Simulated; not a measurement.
# ScSiPd: relaxation and properties

The task, for ScSiPd: find the equilibrium cell and see whether it has a gap, which orbitals make up the states near it and how charge is shared.

Program: an electronic-structure code. Level of theory: DFT PBEsol, scalar-relativistic, plane waves, PAW. These are calculated values, not measurements.

### 1 The system as given

The structure is orthorhombic, space group Pnma (No. 62). The conventional cell has a = 6.587 Å, b = 4.069 Å, c = 7.424 Å, α = 90.00°, β = 90.00°, γ = 90.00°. Sc (site symmetry m) is surrounded by 5 Si at 2.86 to 2.87 Å and 6 Pd at 2.93 to 3.06 Å. Si (site symmetry m) has 4 Pd at 2.45 to 2.57 Å and 5 Sc at 2.86 to 2.87 Å as nearest neighbours. Around Pd (site symmetry m) lie 4 Si at 2.45 to 2.57 Å.

Structure file:

```cif
data_structure
_symmetry_space_group_name_H-M 'P 1'
_symmetry_Int_Tables_number 1
_cell_length_a 6.5871
_cell_length_b 4.0686
_cell_length_c 7.4238
_cell_angle_alpha 90.000
_cell_angle_beta 90.000
_cell_angle_gamma 90.000
_cell_volume 198.96
loop_
_atom_site_label
_atom_site_type_symbol
_atom_site_fract_x
_atom_site_fract_y
_atom_site_fract_z
_atom_site_occupancy
Sc1 Sc 0.00921 0.25000 0.69354 1
Sc2 Sc 0.50921 0.25000 0.80646 1
Sc3 Sc 0.99079 0.75000 0.30646 1
Sc4 Sc 0.49079 0.75000 0.19354 1
Si1 Si 0.28259 0.25000 0.39228 1
Si2 Si 0.78259 0.25000 0.10772 1
Si3 Si 0.71741 0.75000 0.60772 1
Si4 Si 0.21741 0.75000 0.89228 1
Pd1 Pd 0.17067 0.25000 0.07240 1
Pd2 Pd 0.67067 0.25000 0.42760 1
Pd3 Pd 0.82933 0.75000 0.92760 1
Pd4 Pd 0.32933 0.75000 0.57240 1
```

The structure comes from the Materials Project (structure only).

### 2 Probe: one point at the start

The input, input.yaml:

```yaml
crystal:
  lattice:
    - [6.58713221, 0.0, 0.0]
    - [0.0, 4.06862214, 0.0]
    - [0.0, 0.0, 7.42380896]
  atoms:
    - { symbol: Sc, position: [0.00921442, 0.25, 0.69354111] }
    - { symbol: Sc, position: [0.50921442, 0.25, 0.80645889] }
    - { symbol: Sc, position: [0.99078558, 0.75, 0.30645889] }
    - { symbol: Sc, position: [0.49078558, 0.75, 0.19354111] }
    - { symbol: Si, position: [0.28258682, 0.25, 0.39227914] }
    - { symbol: Si, position: [0.78258682, 0.25, 0.10772086] }
    - { symbol: Si, position: [0.71741318, 0.75, 0.60772086] }
    - { symbol: Si, position: [0.21741318, 0.75, 0.89227914] }
    - { symbol: Pd, position: [0.17067159, 0.25, 0.07239903] }
    - { symbol: Pd, position: [0.67067159, 0.25, 0.42760097] }
    - { symbol: Pd, position: [0.82932841, 0.75, 0.92760097] }
    - { symbol: Pd, position: [0.32932841, 0.75, 0.57239903] }
basis:
  ecutwfc: 420
kpoints:
  mp_grid: { grid: [4, 4, 4] }
hamiltonian:
  xc: pbesol
scf:
  occupations: { method: gaussian, width: 0.1 }
output:
  forces: true
  stress: true
  eigenvalues: true
```

On the command line:

```console
> dft run input.yaml --threads 4 --pin off --max-ram 10240MiB --backend cpu --events-out ev --progress --plain --runs-dir out
```

Log, cut to the lines that bear on the results:

```text
Warning: RAYON_NUM_THREADS=4 ignored (pool sized by the plan → 4); use --threads N
[...]
Pseudopotentials: kind: paw
Pseudopotential: Sc, paw, valence charge 11, recommended cutoff 420 eV (normal), Sc.paw
Pseudopotential: Si, paw, valence charge 4, recommended cutoff 420 eV (normal), Si.paw
Pseudopotential: Pd, paw, valence charge 18, recommended cutoff 420 eV (normal), Pd.paw
Functional definition: PBEsol
[...]
Crystal: 12 atoms, lattice volume = 198.962 Å³
Basis set: ecut = 420 eV, 3859 PW (Γ), exchange–correlation on 90×60×100 points (8 copies of the dense FFT grid, shifted against one another)
Bands: 80, of which v1, the nominal top of the filled ones, is band 66 counted from 1 (65 counted from 0)
Symmetry: 8 space group operations
Space group: Pnma (ITA 62), of the structure as read, at distance tolerance 5.8e-5 Å
k-points: 27 of 64
[...]
SCF iter   1: F=—  HF=-38570.550151 eV  |F-HF|=—  |Δ(HF+E_count)|=         —  Δρ=5.65e-3  dr2=5.43e-2  ethr=1.77e-3  ⟨swp⟩=5.8  Hψ=7766  notcnv=0
[...]
SCF iter   6: F=-38570.535909 eV  HF=-38570.535909 eV  |F-HF|=4.98e-8  |Δ(HF+E_count)|=   6.69e-8  Δρ=6.68e-6  dr2=9.35e-8  ethr=7.58e-11  ⟨swp⟩=8.7  Hψ=8596  notcnv=0
[...]
SCF converged after 6 iterations
Free energy (F): -38570.535909 eV
[...]
E sigma→0 (E₀):  -38570.527528 eV
Entropy (-TS):   -0.016762 eV (-1.397 meV/atom)
Fermi energy:    13.668993 eV
[...]
--- Forces (eV/Å), atoms counted from 1 ---
  atom   1  Sc    -0.03360563    -0.00000000    -0.02105443
  atom   2  Sc    -0.03360563    -0.00000000     0.02105443
  atom   3  Sc     0.03360563     0.00000000     0.02105443
  atom   4  Sc     0.03360563     0.00000000    -0.02105443
  atom   5  Si     0.05959357     0.00000000    -0.01435370
  atom   6  Si     0.05959357    -0.00000000     0.01435370
  atom   7  Si    -0.05959357    -0.00000000     0.01435370
  atom   8  Si    -0.05959357     0.00000000    -0.01435370
[...]
--- Stress (GPa, compression-positive) ---
       -3.546929      -0.000000      -0.000000
       -0.000000      -3.156725      -0.000000
       -0.000000      -0.000000      -3.077407
  P = ⅓ Tr σ = -3.2604 GPa (-32.604 kbar)
--- Band table (eV; the first three rows and the last of 27) ---
[...]
```

Wall time 12 s (4 threads of Intel Xeon at 2.50GHz (Skylake/Cascade Lake), shared host); peak memory 0.86 GiB.

Read-out: pressure -3.3 GPa, largest force 0.07 eV/Å, gap on this mesh none (metal). By this gap the next run takes a mesh of 6×10×6.

### 3 Full relaxation

input.yaml, as its differences from that of step 2:

```diff
@@ -21,3 +21,3 @@
 kpoints:
-  mp_grid: { grid: [4, 4, 4] }
+  mp_grid: { grid: [6, 10, 6] }
 hamiltonian:
@@ -30 +30,10 @@
   eigenvalues: true
+  write_density: true
+  write_potential: true
+  elf: true
+  volumetric_format: npy
+relax:
+  adjacent_minimum: "off"
+  f_tol: 0.005
+  max_steps: 80
+  cell: { stress_tol: 0.05 }
```

On the command line:

```console
> dft run input.yaml --threads 4 --pin off --max-ram 10240MiB --backend cpu --events-out ev --progress --plain --runs-dir out
```

Log:

```text
Warning: RAYON_NUM_THREADS=4 ignored (pool sized by the plan → 4); use --threads N
Engine: dft, x86_64-unknown-linux-gnu
[... 5 set-up lines as earlier in the session ...]
  exchange = pbesol_x
  correlation = pbesol_c
Crystal: 12 atoms, lattice volume = 198.962 Å³
Basis set: ecut = 420 eV, 3859 PW (Γ), exchange–correlation on 90×60×100 points (8 copies of the dense FFT grid, shifted against one another)
Bands: 80, of which v1, the nominal top of the filled ones, is band 66 counted from 1 (65 counted from 0)
[... 2 set-up lines as earlier in the session ...]
k-points: 96 of 360
Non-local potential: Sc, projectors of the file, l = 0: 3, l = 1: 2, l = 2: 3, l = 3: 1
Non-local potential: Si, projectors of the file, l = 0: 2, l = 1: 2, l = 2: 2
Non-local potential: Pd, projectors of the file, l = 0: 2, l = 1: 2, l = 2: 2, l = 3: 1
PAW form: soft (Blöchl's): semilocal exchange-correlation on the pseudo side does not see the compensation charge
PAW frozen core: Sc, regenerated for the run's functional, and the local potential with it (the file was generated under x = pbe(κ = 0.804, μ = 0.2195149727645171), c = pbe(β = 0.06672455060314922))
PAW frozen core: Si, regenerated for the run's functional, and the local potential with it (the file was generated under x = pbe(κ = 0.804, μ = 0.2195149727645171), c = pbe(β = 0.06672455060314922))
PAW frozen core: Pd, regenerated for the run's functional, and the local potential with it (the file was generated under x = pbe(κ = 0.804, μ = 0.2195149727645171), c = pbe(β = 0.06672455060314922))
PAW one-centre angular grid: Sc, 590 points (default); XC on 64 Gauss nodes
PAW one-centre angular grid: Si, 110 points (default); XC on 64 Gauss nodes
PAW one-centre angular grid: Pd, 590 points (default); XC on 64 Gauss nodes
Initial density: superposition of atomic densities (neutral atoms: chi_scale 0, normalization atom), corrected by the library's trained network
Initial wavefunctions: pseudopotential atomic-orbital guess
Functional: x = pbesol(κ = 0.804, μ = 0.12345679012345678), c = pbesol(β = 0.046)
SCF iter   1: F=—  HF=-38570.549508 eV  |F-HF|=—  |Δ(HF+E_count)|=         —  Δρ=5.74e-3  dr2=6.27e-2  ethr=1.77e-3  ⟨swp⟩=5.8  Hψ=27625  notcnv=0
preconditioner: auto → Kerker (q_TF=auto, 2.548 Å⁻¹)  [metal: Δε(μ)=0.005 eV  Ē_g=5.667 eV  σ=0.100 eV  W_gap=0.03  n_scr=56 (ndim 8)  ℏωp=21.7 eV  f_vac=0.000  D(μ)=7.24/eV (n_scr^D=60)]
SCF iter   2: F=—  HF=-38570.537526 eV  |F-HF|=—  |Δ(HF+E_count)|=   1.20e-2  Δρ=2.28e-3  dr2=1.04e-2  ethr=4.75e-5  ⟨swp⟩=2.9  Hψ=15376  notcnv=0  defer=1
SCF iter   3: F=—  HF=-38570.535170 eV  |F-HF|=—  |Δ(HF+E_count)|=   2.36e-3  Δρ=7.24e-4  dr2=1.33e-3  ethr=7.86e-6  ⟨swp⟩=2.3  Hψ=10219  notcnv=0  defer=1
SCF iter   4: F=—  HF=-38570.534817 eV  |F-HF|=—  |Δ(HF+E_count)|=   3.53e-4  Δρ=9.72e-5  dr2=2.31e-5  ethr=1.01e-6  ⟨swp⟩=2.0  Hψ=10291  notcnv=0  defer=1
SCF iter   5: F=—  HF=-38570.534809 eV  |F-HF|=—  |Δ(HF+E_count)|=   8.37e-6  Δρ=2.38e-5  dr2=1.12e-6  ethr=1.75e-8  ⟨swp⟩=2.0  Hψ=10303  notcnv=0  defer=1
SCF iter   6: F=-38570.534809 eV  HF=-38570.534809 eV  |F-HF|=3.62e-8  |Δ(HF+E_count)|=   6.45e-8  Δρ=5.32e-6  dr2=6.86e-8  ethr=7.58e-11  ⟨swp⟩=12.5  Hψ=49707  notcnv=0
SCF 1 converged in 6 iterations: F = -38570.534809 eV  dr2 = 6.86e-8
relax step   1: F+E_penalty+E_count = -38570.53480856 eV  Δ(F+E_penalty+E_count) = +0.000e0 eV  max|allowed force component| = 4.797e-2 eV/Å  Δτ_max = 0.0000 Å  P = -3.324 GPa  Ω = 198.962 Å³  (6 SCF iters, dr2 threshold 1.00e-7 eV, accepted)
[... from here on, the SCF cycles and remarks between the steps are left out ...]
relax step   2: F+E_penalty+E_count = -38570.54739049 eV  Δ(F+E_penalty+E_count) = -1.258e-2 eV  max|allowed force component| = 1.168e-1 eV/Å  Δτ_max = 0.0260 Å  P = +2.806 GPa  Ω = 190.060 Å³  energy of the carried Pulay correction = +1.831e-3 eV  (7 SCF iters, dr2 threshold 1.20e-6 eV, accepted)
relax step   3: F+E_penalty+E_count = -38570.59369181 eV  Δ(F+E_penalty+E_count) = -4.630e-2 eV  max|allowed force component| = 7.008e-2 eV/Å  Δτ_max = 0.0160 Å  P = -0.059 GPa  Ω = 194.025 Å³  energy of the carried Pulay correction = +1.005e-3 eV  (6 SCF iters, dr2 threshold 1.20e-6 eV, accepted)
relax step   4: F+E_penalty+E_count = -38570.59690420 eV  Δ(F+E_penalty+E_count) = -3.212e-3 eV  max|allowed force component| = 8.043e-2 eV/Å  Δτ_max = 0.0095 Å  P = -0.050 GPa  Ω = 193.923 Å³  energy of the carried Pulay correction = +1.026e-3 eV  (6 SCF iters, dr2 threshold 3.07e-7 eV, accepted)
relax step   5: F+E_penalty+E_count = -38570.52745373 eV  Δ(F+E_penalty+E_count) = +6.945e-2 eV  max|allowed force component| = 2.225e-1 eV/Å  Δτ_max = 0.1446 Å  P = +0.357 GPa  Ω = 192.018 Å³  energy of the carried Pulay correction = +1.421e-3 eV  (8 SCF iters, dr2 threshold 4.04e-7 eV, rejected (line search))
relax step   6: F+E_penalty+E_count = -38570.60480996 eV  Δ(F+E_penalty+E_count) = -7.906e-3 eV  max|allowed force component| = 6.506e-2 eV/Å  Δτ_max = 0.0213 Å  P = -0.050 GPa  Ω = 193.726 Å³  energy of the carried Pulay correction = +1.067e-3 eV  (11 SCF iters, accepted)
relax step   7: F+E_penalty+E_count = -38570.59811049 eV  Δ(F+E_penalty+E_count) = +6.699e-3 eV  max|allowed force component| = 1.569e-1 eV/Å  Δτ_max = 0.0975 Å  P = +0.279 GPa  Ω = 192.478 Å³  energy of the carried Pulay correction = +1.325e-3 eV  (8 SCF iters, dr2 threshold 2.65e-7 eV, rejected (line search))
relax step   8: F+E_penalty+E_count = -38570.61563169 eV  Δ(F+E_penalty+E_count) = -1.082e-2 eV  max|allowed force component| = 7.004e-3 eV/Å  Δτ_max = 0.0488 Å  P = +0.022 GPa  Ω = 193.195 Å³  energy of the carried Pulay correction = +1.177e-3 eV  (10 SCF iters, accepted)
relax step   9: F+E_penalty+E_count = -38570.61572868 eV  Δ(F+E_penalty+E_count) = -9.699e-5 eV  max|allowed force component| = 2.259e-3 eV/Å  Δτ_max = 0.0033 Å  P = -0.009 GPa  Ω = 193.203 Å³  energy of the carried Pulay correction = +1.175e-3 eV  (7 SCF iters, dr2 threshold 6.40e-9 eV, accepted)
relax step  10: F+E_penalty+E_count = -38570.61460587 eV  Δ(F+E_penalty+E_count) = +1.123e-3 eV  max|allowed force component| = 2.230e-3 eV/Å  Δτ_max = 0.0000 Å  P = -0.008 GPa  Ω = 193.203 Å³  stress off target by 1.14e-2 GPa  SCF on the basis re-selected at this cell (its energy is not comparable with the rows above)  (6 SCF iters)
basis re-selected at this cell: Δ(F+E_penalty+E_count) = +1.123e-3 eV, ΔP = +0.001 GPa vs the last step (what re-selecting the basis moved, of the pressure what is left beyond the Pulay correction that the steps carried, after the strain that the cell walked since its last selection, with what the two solves' SCF thresholds leave and, on support functions, any second-order correction that the steps lacked; it is no measure of the basis error at this ecutwfc). The dense FFT grid was sized anew with the basis: this SCF ran on 45×27×50 points, the steps before it on 45×30×50, so part of this shift can come from that change (see relax.cell in the input reference). This SCF's stress stands 1.14e-2 GPa from its target on what of the cell is left free (relax.cell.stress_tol is 5.00e-2 GPa) and its largest allowed force component is 2.23e-3 eV/Å (relax.f_tol is 5.00e-3 eV/Å): within both
SCF converged after 6 iterations
Free energy (F): -38570.614606 eV
Harris-Foulkes:  -38570.614606 eV  (|F-HF|=0.00e0)
Internal energy: -38570.567353 eV  (E = F + TS)
E sigma→0 (E₀):  -38570.590980 eV
Entropy (-TS):   -0.047253 eV (-3.938 meV/atom)
Fermi energy:    14.121775 eV
--- Per-component energies (eV) ---
  E_band       = -1360.600254
  E_kinetic    = 3275.090220
  E_local      = -12959.854791  (includes V_loc(G=0)·N_el)
  E_nonlocal   = 1301.597820
  E_hartree    = 5186.955005
  E_xc         = -1317.477823
  E_vxc        = -1565.664710  (∫ρ·V_xc dr)
  E_paw        = -20458.362928  (= ΣΔE_a)
  E_vpaw       = -1785.679718  (= ΣTr[D̂ρ^β])
  E_aug_tail   = 0.000838  (compensation charges beyond the density's cutoff)
  E_ewald      = -13600.368133
  E_core_change = 1.852439  (= ΣΔE_core)
  E_smearing   = -0.047253  (= −TS)
  E_closure    = -0.000000  (closes the sum)
  Σ components = -38570.614606   (vs F -38570.614606, Δ=0.00e0)
--- Forces (eV/Å), atoms counted from 1 ---
  atom   1  Sc     0.00223048    -0.00000000    -0.00054407
  atom   2  Sc     0.00223048     0.00000000     0.00054407
  atom   3  Sc    -0.00223048     0.00000000     0.00054407
  atom   4  Sc    -0.00223048     0.00000000    -0.00054407
  atom   5  Si     0.00073228    -0.00000000    -0.00023428
  atom   6  Si     0.00073228     0.00000000     0.00023428
  atom   7  Si    -0.00073228     0.00000000     0.00023428
  atom   8  Si    -0.00073228    -0.00000000    -0.00023428
  atom   9  Pd     0.00037403    -0.00000000     0.00026606
  atom  10  Pd     0.00037403    -0.00000000    -0.00026606
  atom  11  Pd    -0.00037403     0.00000000    -0.00026606
  atom  12  Pd    -0.00037403     0.00000000     0.00026606
  max |Σ_I F_I| component: 7.81e-18 eV/Å
--- Stress (GPa, compression-positive) ---
       -0.010311      -0.000000      -0.000000
       -0.000000      -0.011367       0.000000
       -0.000000       0.000000      -0.002391
  P = ⅓ Tr σ = -0.0080 GPa (-0.080 kbar)
--- Band table (eV; the first three rows and the last of 96) ---
  k-point 0: bands = ["-71.0145", "-71.0145", "-71.0098", "-71.0097", "-36.8107", "-36.8081", "-36.8031", "-36.8022", "-36.7556", "-36.7553", "-36.7375", "-36.7358", "-36.7264", "-36.7263", "-36.6967", "-36.6963", "-34.9270", "-34.9128", "-34.9117", "-34.9013", "-13.7956", "-13.7734", "-13.6953", "-13.6906", "-13.6635", "-13.6518", "-13.6459", "-13.6256", "-13.6215", "-13.6071", "-13.5975", "-13.5871", "4.0333", "5.7466", "5.7689", "5.8284", "8.6982", "8.9691", "8.9882", "9.1328", "9.2311", "9.2404", "9.2883", "9.5128", "9.6545", "9.7051", "9.8597", "10.2547", "10.2936", "10.3215", "10.4991", "10.5242", "10.9103", "10.9198", "11.0188", "11.1007", "11.3605", "11.4746", "11.9682", "12.4403", "13.1197", "13.5120", "13.8118", "13.9289", "14.1179", "14.1377", "14.6153", "14.6901", "15.3104", "15.7658", "15.9295", "15.9334", "15.9729", "16.1271", "16.2797", "16.8603", "16.8894", "16.9476", "17.0178", "17.5096"]
[... 3 lines left out ...]
--- Relaxed structure (9 steps of the walk, 7 accepted, 1 SCFs on fresh bases) ---
  F+E_penalty+E_count = -38570.61460587 eV   max|allowed force component| = 2.230e-3 eV/Å   (the final SCF, on the basis selected at the relaxed cell)
  cell:  # Å, volume = 193.2034 Å³
    - [6.511132328728695, 1.5074328839303237e-33, 3.911582811448612e-33]
    - [2.1937580253642888e-33, 3.971185288103609, -1.3841876285199203e-34]
    - [4.408419718573433e-33, -2.5256571304326955e-34, 7.472020466617059]
  atoms:
    - { symbol: Sc, position: [0.017857845764645712, 0.25, 0.6855807158286552] }
    - { symbol: Sc, position: [0.5178578457646457, 0.25, 0.8144192841713449] }
    - { symbol: Sc, position: [0.9821421542353542, 0.75, 0.31441928417134485] }
    - { symbol: Sc, position: [0.4821421542353543, 0.75, 0.18558071582865512] }
    - { symbol: Si, position: [0.27531156825649233, 0.25, 0.38389615783320324] }
    - { symbol: Si, position: [0.7753115682564923, 0.25, 0.11610384216679678] }
    - { symbol: Si, position: [0.7246884317435076, 0.75, 0.6161038421667967] }
    - { symbol: Si, position: [0.22468843174350767, 0.75, 0.8838961578332032] }
    - { symbol: Pd, position: [0.15822485942649597, 0.25, 0.06722875679703585] }
    - { symbol: Pd, position: [0.6582248594264959, 0.25, 0.43277124320296423] }
    - { symbol: Pd, position: [0.841775140573504, 0.75, 0.9327712432029643] }
    - { symbol: Pd, position: [0.34177514057350405, 0.75, 0.5672287567970358] }
```

Wall time 8.7 min (4 threads of Intel Xeon at 2.50GHz (Skylake/Cascade Lake), shared host); peak memory 1.5 GiB.

Step by step:

```
step  E - E(step 1) (eV/cell)  largest force component (eV/Å)  pressure (GPa)  volume (Å³)
   1                   0.0000                          0.0480           -3.32       198.96
   2                  -0.0126                          0.1168            2.81       190.06
   3                  -0.0589                          0.0701           -0.06       194.02
   4                  -0.0621                          0.0804           -0.05       193.92
   5                   0.0074                          0.2225            0.36       192.02
   6                  -0.0700                          0.0651           -0.05       193.73
   7                  -0.0633                          0.1569            0.28       192.48
   8                  -0.0808                          0.0070            0.02       193.19
   9                  -0.0809                          0.0023           -0.01       193.20
  10                  -0.0798                          0.0022           -0.01       193.20
```

Step 1 is the start. Step 10 repeats the geometry before it on a plane-wave basis chosen anew for that cell, so its energy need not be comparable with the rows above. Steps 5, 7 were tried and not accepted.

|  | before | after | change |
| --- | --- | --- | --- |
| a (Å) | 6.587 | 6.511 | -1.2 % |
| b (Å) | 4.069 | 3.971 | -2.4 % |
| c (Å) | 7.424 | 7.472 | +0.6 % |
| volume (Å³/atom) | 16.58 | 16.10 | -2.9 % |
| shortest distance (Å) | 2.454 | 2.451 | -0.1 % |
| space group (0.01 Å) | Pnma | Pnma | same |

Forces and stress were held to the start's 8 operations: a distortion of lower symmetry was not tested.

Density in a lattice plane of the grid's cell (edges 6.51 and 7.47 Å, at 0.250 of the third edge), which holds Sc and Si and Pd.

Values in e/Å³, 12 rows by 10 columns:
```
 0.16  0.36  0.41  0.22  0.28  1.33  0.56  0.17  0.16  0.13
 0.23  0.20  0.16  0.14  1.28  7.12  3.64  0.14  0.10  0.11
 4.58  1.88  0.13  0.09  0.62  4.46  1.85  0.13  0.10  0.63
 7.22  3.71  0.15  0.10  0.11  0.23  0.20  0.15  0.14  1.31
 1.38  0.57  0.17  0.16  0.13  0.16  0.36  0.41  0.22  0.28
 0.12  0.21  0.35  0.34  0.26  0.42  5.00  6.42  0.58  0.15
 0.11  0.27  0.32  0.13  0.41  0.71 10.22 11.99  1.05  0.14
 0.11  0.25  0.36  0.21  0.38  0.35  1.80  2.31  0.41  0.14
 0.16  0.27  0.43  0.38  0.22  0.16  0.27  0.43  0.38  0.22
 0.34  1.79  2.28  0.40  0.14  0.11  0.25  0.36  0.21  0.37
 0.65 10.12 11.81  0.98  0.14  0.11  0.27  0.32  0.13  0.40
 0.40  4.94  6.30  0.57  0.14  0.12  0.21  0.35  0.34  0.26
```
Columns run along the first of these edges and rows up along the second, over one cell in 10 and 12 even steps from the bottom left corner. Atoms in the plane (fractional): Sc at (0.02, 0.69), Sc at (0.52, 0.81), Si at (0.28, 0.38), Si at (0.78, 0.12), Pd at (0.16, 0.07), Pd at (0.66, 0.43).

ELF in the same plane.

Values, 12 rows by 10 columns:
```
0.22 0.26 0.25 0.31 0.13 0.57 0.27 0.23 0.37 0.25
0.10 0.12 0.30 0.15 0.54 0.22 0.72 0.04 0.17 0.07
0.68 0.65 0.07 0.09 0.34 0.68 0.66 0.06 0.09 0.36
0.18 0.71 0.06 0.17 0.07 0.09 0.12 0.31 0.16 0.54
0.58 0.27 0.23 0.37 0.25 0.22 0.27 0.25 0.30 0.13
0.12 0.51 0.73 0.57 0.47 0.23 0.53 0.54 0.28 0.28
0.33 0.75 0.46 0.25 0.63 0.30 0.46 0.41 0.35 0.30
0.24 0.64 0.50 0.28 0.67 0.32 0.41 0.42 0.27 0.30
0.31 0.37 0.56 0.68 0.55 0.32 0.37 0.56 0.68 0.54
0.30 0.41 0.42 0.27 0.30 0.25 0.64 0.50 0.29 0.67
0.27 0.46 0.41 0.34 0.30 0.34 0.75 0.46 0.26 0.62
0.21 0.53 0.54 0.27 0.28 0.13 0.51 0.73 0.57 0.47
```
Columns run along the first of these edges and rows up along the second, over one cell in 10 and 12 even steps from the bottom left corner. Atoms in the plane (fractional): Sc at (0.02, 0.69), Sc at (0.52, 0.81), Si at (0.28, 0.38), Si at (0.78, 0.12), Pd at (0.16, 0.07), Pd at (0.66, 0.43).

Both are smooth fields of the valence electrons: close to the nuclei they are not physical.

Outside the cores ELF peaks at 0.80 on the Si–Sc line, 1.0 Å from Si; 0.80 beside Si, off the lines to its neighbours, 1.0 Å from Si; 0.73 on the Si–Pd line, 0.9 Å from Si.

(Continued in part 2 of 2.)
